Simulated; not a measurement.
# CH7BSi2: single points with varied inputs

How do the results and run time of CH7BSi2 respond when the settings are drawn wide?

The runs use an electronic-structure code, Gaussian basis; the settings change from run to run.

### 1 The molecule

The structure was relaxed beforehand with PBE0-D4 in a triple-zeta def2 set.

11 atoms, charge 0, spin multiplicity 1.

Atoms are counted from 1 here; the program's logs count them from 0.

Bond lengths: B1–C2 1.536 Å, B1–Si4 1.948 Å, B1–H5 1.203 Å, C2–Si3 1.942 Å, C2–H6 1.087 Å, C2–H7 1.091 Å, Si3–Si4 2.406 Å, Si3–H8 1.482 Å, Si3–H9 1.480 Å, Si4–H10 1.486 Å, Si4–H11 1.481 Å. Angles: C2–B1–Si4 115.9°, C2–B1–H5 118.1°, Si4–B1–H5 112.5°, B1–C2–Si3 78.3°, B1–C2–H6 119.3°, B1–C2–H7 120.2°, Si3–C2–H6 118.1°, Si3–C2–H7 103.1°, H6–C2–H7 112.2°, C2–Si3–Si4 85.1°, C2–Si3–H8 108.1°, C2–Si3–H9 116.6°, Si4–Si3–H8 107.4°, Si4–Si3–H9 123.9°, H8–Si3–H9 112.2°, B1–Si4–Si3 60.2°, B1–Si4–H10 124.6°, B1–Si4–H11 120.8° and more.

### 2 BHLYP/aug-cc-pVTZ

Options: D3(BJ) with three-body dispersion.

Input file in.yaml:

```yaml
crystal:
  periodic: [false, false, false]
  atoms:
    - {symbol: B, position_ang: [0.511816, -0.322620, 1.017709]}
    - {symbol: C, position_ang: [0.990906, -1.029392, -0.259564]}
    - {symbol: Si, position_ang: [-0.691629, -0.256232, -0.846486]}
    - {symbol: Si, position_ang: [-0.231558, 1.461666, 0.774194]}
    - {symbol: H, position_ang: [-0.099792, -0.969317, 1.827510]}
    - {symbol: H, position_ang: [1.085944, -2.112088, -0.264811]}
    - {symbol: H, position_ang: [1.723196, -0.549069, -0.909950]}
    - {symbol: H, position_ang: [-0.483458, 0.333993, -2.190000]}
    - {symbol: H, position_ang: [-1.879188, -1.137824, -0.799844]}
    - {symbol: H, position_ang: [0.407260, 2.541094, -0.022631]}
    - {symbol: H, position_ang: [-1.268099, 1.982790, 1.694573]}
basis:
  gaussian: {orbitals: aug-cc-pVTZ}
hamiltonian: {xc: {name: BHLYP}, dispersion: d3bjatm}
```

On the command line:

```
dft run in.yaml --threads 2 --pin off --events-out ev --progress --plain --max-ram 4352MiB
```

Output:

```text
Functional definition: BHLYP
  name "BHLYP"
  cite "Becke, J. Chem. Phys. 98, 1372 (1993) doi:10.1063/1.464304"
  cite "Becke, Phys. Rev. A 38, 3098 (1988) doi:10.1103/PhysRevA.38.3098"
  cite "Lee, Yang & Parr, Phys. Rev. B 37, 785 (1988) doi:10.1103/PhysRevB.37.785"
  parameter a = 0.5
  exchange = (1 - a)*b88_x + a*exact_x
  correlation = lyp_c
1693 factors; their error is unknown
mean field evaluation 1: about -17574.1256 eV, gradient 5.3e1 eV
mean field evaluation 2: about -17572.0507 eV, gradient 5.6e1 eV
mean field evaluation 4: about -17581.3331 eV, gradient 1.2e0 eV
mean field evaluation 8: about -17581.5266 eV, gradient 3.3e-1 eV
mean field evaluation 16: about -17581.5267 eV, gradient 4.3e-5 eV
mean field -17581.52674395 eV, -646.1091906533 hartree, gradient 4.3e-5 eV, S^2 0.000000; 0 other end points of the search recorded, 0 dependent functions left out
reference -17581.52697599 eV, -646.1091991805 hartree; 23, 23 occupied and 330, 330 virtual orbitals, 1693 factors
Total energy: -17581.93917629 eV, -646.1243472622 hartree
```

Run time: 14 s. Hardware: 2 threads of Arm Neoverse V1, shared host; peak memory 0.83 GiB.

### 3 PBE0/def2-TZVPP

Options: high accuracy.

Changes to in.yaml since step 2:

```diff
@@ -15,3 +15,5 @@
 basis:
-  gaussian: {orbitals: aug-cc-pVTZ}
-hamiltonian: {xc: {name: BHLYP}, dispersion: d3bjatm}
+  gaussian: {orbitals: def2-TZVPP}
+hamiltonian: {xc: {name: PBE0}}
+accuracy: high
+output: {forces: true}
```

Launched as before.

Output (excerpt; [...] marks lines left out):

```text
Functional definition: PBE0
  name "PBE0"
  cite "Adamo & Barone, J. Chem. Phys. 110, 6158 (1999) doi:10.1063/1.478522"
  cite "Perdew, Burke & Ernzerhof, Phys. Rev. Lett. 77, 3865 (1996) doi:10.1103/PhysRevLett.77.3865"
  parent pbe
[...]
4258 factors; integrals over basis functions are off by at most 5.0e-9 eV
[...]
mean field -17573.66932116 eV, -645.8204356917 hartree, gradient 8.3e-8 eV, S^2 0.000000; 0 other end points of the search recorded, 0 dependent functions left out
[...]
reference -17573.66932455 eV, -645.8204358163 hartree; 23, 23 occupied and 221, 221 virtual orbitals, 4258 factors
Total energy: -17573.66932455 eV, -645.8204358163 hartree
Atom 0 at     0.511816    -0.322620     1.017709 Å, force    -0.018513    -0.013588     0.000515 eV/Å
Atom 1 at     0.990906    -1.029392    -0.259564 Å, force     0.023111    -0.018063    -0.014372 eV/Å
Atom 2 at    -0.691629    -0.256232    -0.846486 Å, force     0.001237    -0.001108     0.003012 eV/Å
Atom 3 at    -0.231558     1.461666     0.774194 Å, force     0.000069     0.013377     0.003565 eV/Å
Atom 4 at    -0.099792    -0.969317     1.827510 Å, force     0.012237     0.008896    -0.010444 eV/Å
Atom 5 at     1.085944    -2.112088    -0.264811 Å, force     0.000718     0.025013     0.000340 eV/Å
Atom 6 at     1.723196    -0.549069    -0.909950 Å, force    -0.017005    -0.014528     0.015606 eV/Å
Atom 7 at    -0.483458     0.333993    -2.190000 Å, force    -0.003189    -0.003587     0.002381 eV/Å
Atom 8 at    -1.879188    -1.137824    -0.799844 Å, force     0.001682     0.000616    -0.004279 eV/Å
Atom 9 at     0.407260     2.541094    -0.022631 Å, force    -0.002203     0.001292     0.004178 eV/Å
Atom 10 at    -1.268099     1.982790     1.694573 Å, force     0.001855     0.001680    -0.000502 eV/Å
Dipole moment:     0.008322    -0.016272    -0.134546 e Å
```

Run time: 41 s. Hardware: 2 threads of Arm Neoverse V1, shared host; peak memory 1.7 GiB.

Largest force 0.033 eV/Å, dipole 0.65 D.

### 4 wB97X/6-31G*

Options: a point charge of -1.00 e beside it, the search for lower states set to full.

Changes to in.yaml since step 3:

```diff
@@ -15,5 +15,4 @@
 basis:
-  gaussian: {orbitals: def2-TZVPP}
-hamiltonian: {xc: {name: PBE0}}
-accuracy: high
-output: {forces: true}
+  gaussian: {orbitals: "6-31G*", point_charges: [{charge: -1.00, position_ang: [5.859, -0.858, -0.248]}]}
+hamiltonian: {xc: {name: wB97X}}
+scf: {lower_state_search: full}
```

The command is unchanged.

Output (excerpt; [...] marks lines left out):

```text
Functional definition: wB97X
  name "wB97X"
  cite "Chai & Head-Gordon, J. Chem. Phys. 128, 084106 (2008) doi:10.1063/1.2834918"
  cite "Becke, J. Chem. Phys. 107, 8554 (1997) doi:10.1063/1.475007"
[...]
  # The coefficients of nought are those of the uniform gas.
[...]
      + exact_x_lr(omega)
[...]
      + integral(e_c_pw_opposite_spin*poly(b97_u_opposite, 1, cos1, cos2, cos3, cos4))
839 factors; integrals over basis functions are off by at most 8.0e-4 eV
268 factors; integrals over basis functions are off by at most 3.7e-6 eV
[...]
mean field -17579.82013814 eV, -646.0464740465 hartree, gradient 8.7e-5 eV, S^2 0.000000; 0 other end points of the search recorded, 0 dependent functions left out
reference -17579.82010644 eV, -646.0464728817 hartree; 23, 23 occupied and 59, 59 virtual orbitals, 839 factors
Total energy: -17579.82010644 eV, -646.0464728817 hartree
```

Run time: 5.5 s. Hardware: 2 threads of Arm Neoverse V1, shared host.

### 5 B97/x2c-TZVPPall

This run has unrestricted orbitals, atoms shaken by 0.08 Å.

Input file in.yaml:

```yaml
crystal:
  periodic: [false, false, false]
  atoms:
    - {symbol: B, position_ang: [0.595872, -0.184696, 1.010548]}
    - {symbol: C, position_ang: [1.116817, -0.982248, -0.195551]}
    - {symbol: Si, position_ang: [-0.635973, -0.254511, -0.937632]}
    - {symbol: Si, position_ang: [-0.136567, 1.488266, 0.852012]}
    - {symbol: H, position_ang: [-0.029199, -0.948441, 1.832983]}
    - {symbol: H, position_ang: [1.177681, -2.199274, -0.185766]}
    - {symbol: H, position_ang: [1.606936, -0.572024, -0.866918]}
    - {symbol: H, position_ang: [-0.512961, 0.382957, -2.257962]}
    - {symbol: H, position_ang: [-1.993648, -1.076602, -0.692206]}
    - {symbol: H, position_ang: [0.390518, 2.528517, -0.020771]}
    - {symbol: H, position_ang: [-1.179885, 1.982372, 1.626366]}
basis:
  gaussian: {orbitals: x2c-TZVPPall}
magnetization: {spin_polarized: true, initial_magnetization: 0}
hamiltonian: {xc: {name: B97}}
```

Launched as before.

Output (excerpt; [...] marks lines left out):

```text
Functional definition: B97
  name "B97"
  cite "Becke, J. Chem. Phys. 107, 8554 (1997) doi:10.1063/1.475007"
[...]
      + integral(e_c_pw_opposite_spin*poly(b97_u_opposite, cos0, cos1, cos2))
1367 factors; their error is unknown
[...]
mean field -17612.18016080 eV, -647.2356829448 hartree, gradient 9.6e-6 eV, S^2 0.000000; 0 other end points of the search recorded, 0 dependent functions left out
reference -17612.18019123 eV, -647.2356840630 hartree; 23, 23 occupied and 221, 221 virtual orbitals, 1367 factors
Total energy: -17612.18019123 eV, -647.2356840630 hartree
Relativity: scalar
```

It took 22 s on 2 threads of Arm Neoverse V1, shared host; peak memory 0.91 GiB.

⟨S²⟩ 0.000.

### 6 RPBE/6-31++G**

This run has multiplicity 3, density fitting with def2-universal-jkfit.

Input file in.yaml:

```yaml
crystal:
  periodic: [false, false, false]
  atoms:
    - {symbol: B, position_ang: [0.511816, -0.322620, 1.017709]}
    - {symbol: C, position_ang: [0.990906, -1.029392, -0.259564]}
    - {symbol: Si, position_ang: [-0.691629, -0.256232, -0.846486]}
    - {symbol: Si, position_ang: [-0.231558, 1.461666, 0.774194]}
    - {symbol: H, position_ang: [-0.099792, -0.969317, 1.827510]}
    - {symbol: H, position_ang: [1.085944, -2.112088, -0.264811]}
    - {symbol: H, position_ang: [1.723196, -0.549069, -0.909950]}
    - {symbol: H, position_ang: [-0.483458, 0.333993, -2.190000]}
    - {symbol: H, position_ang: [-1.879188, -1.137824, -0.799844]}
    - {symbol: H, position_ang: [0.407260, 2.541094, -0.022631]}
    - {symbol: H, position_ang: [-1.268099, 1.982790, 1.694573]}
basis:
  gaussian: {orbitals: "6-31++G**", fitting: {mean_field: def2-universal-jkfit}}
magnetization: {spin_polarized: true, initial_magnetization: 2}
hamiltonian: {xc: {name: RPBE}}
```

The command is unchanged.

Output:

```text
Functional definition: RPBE
  name "RPBE"
  cite "Hammer, Hansen & Nørskov, Phys. Rev. B 59, 7413 (1999) doi:10.1103/PhysRevB.59.7413"
  cite "Perdew, Burke & Ernzerhof, Phys. Rev. Lett. 77, 3865 (1996) doi:10.1103/PhysRevLett.77.3865"
  parameter kappa = 0.804
  parameter beta = 0.06672455060314922
  exchange = rpbe_x(kappa = kappa, mu = beta*pi^2/3)
  correlation = pbe_c(beta = beta)
532 factors; integrals over basis functions are off by at most 3.3e-1 eV
mean field evaluation 1: about -17560.7742 eV, gradient 5.2e1 eV
mean field evaluation 2: about -17461.0921 eV, gradient 1.1e2 eV
mean field evaluation 4: about -17574.6028 eV, gradient 1.3e1 eV
mean field evaluation 8: about -17576.1730 eV, gradient 1.6e-1 eV
mean field evaluation 16: about -17576.1733 eV, gradient 4.0e-4 eV
mean field evaluation 32: about -17573.5088 eV, gradient 3.1e0 eV
mean field -17576.17331804 eV, -645.9124558797 hartree, gradient 8.8e-5 eV, S^2 2.005964; 4 other end points of the search recorded, 0 dependent functions left out
reference -17576.17341287 eV, -645.9124593646 hartree; 24, 22 occupied and 102, 104 virtual orbitals, 532 factors
Total energy: -17576.17341287 eV, -645.9124593646 hartree
```

It took 7 s on 2 threads of Arm Neoverse V1, shared host.

⟨S²⟩ 2.006.

(Part 1 of 2 ends here.)
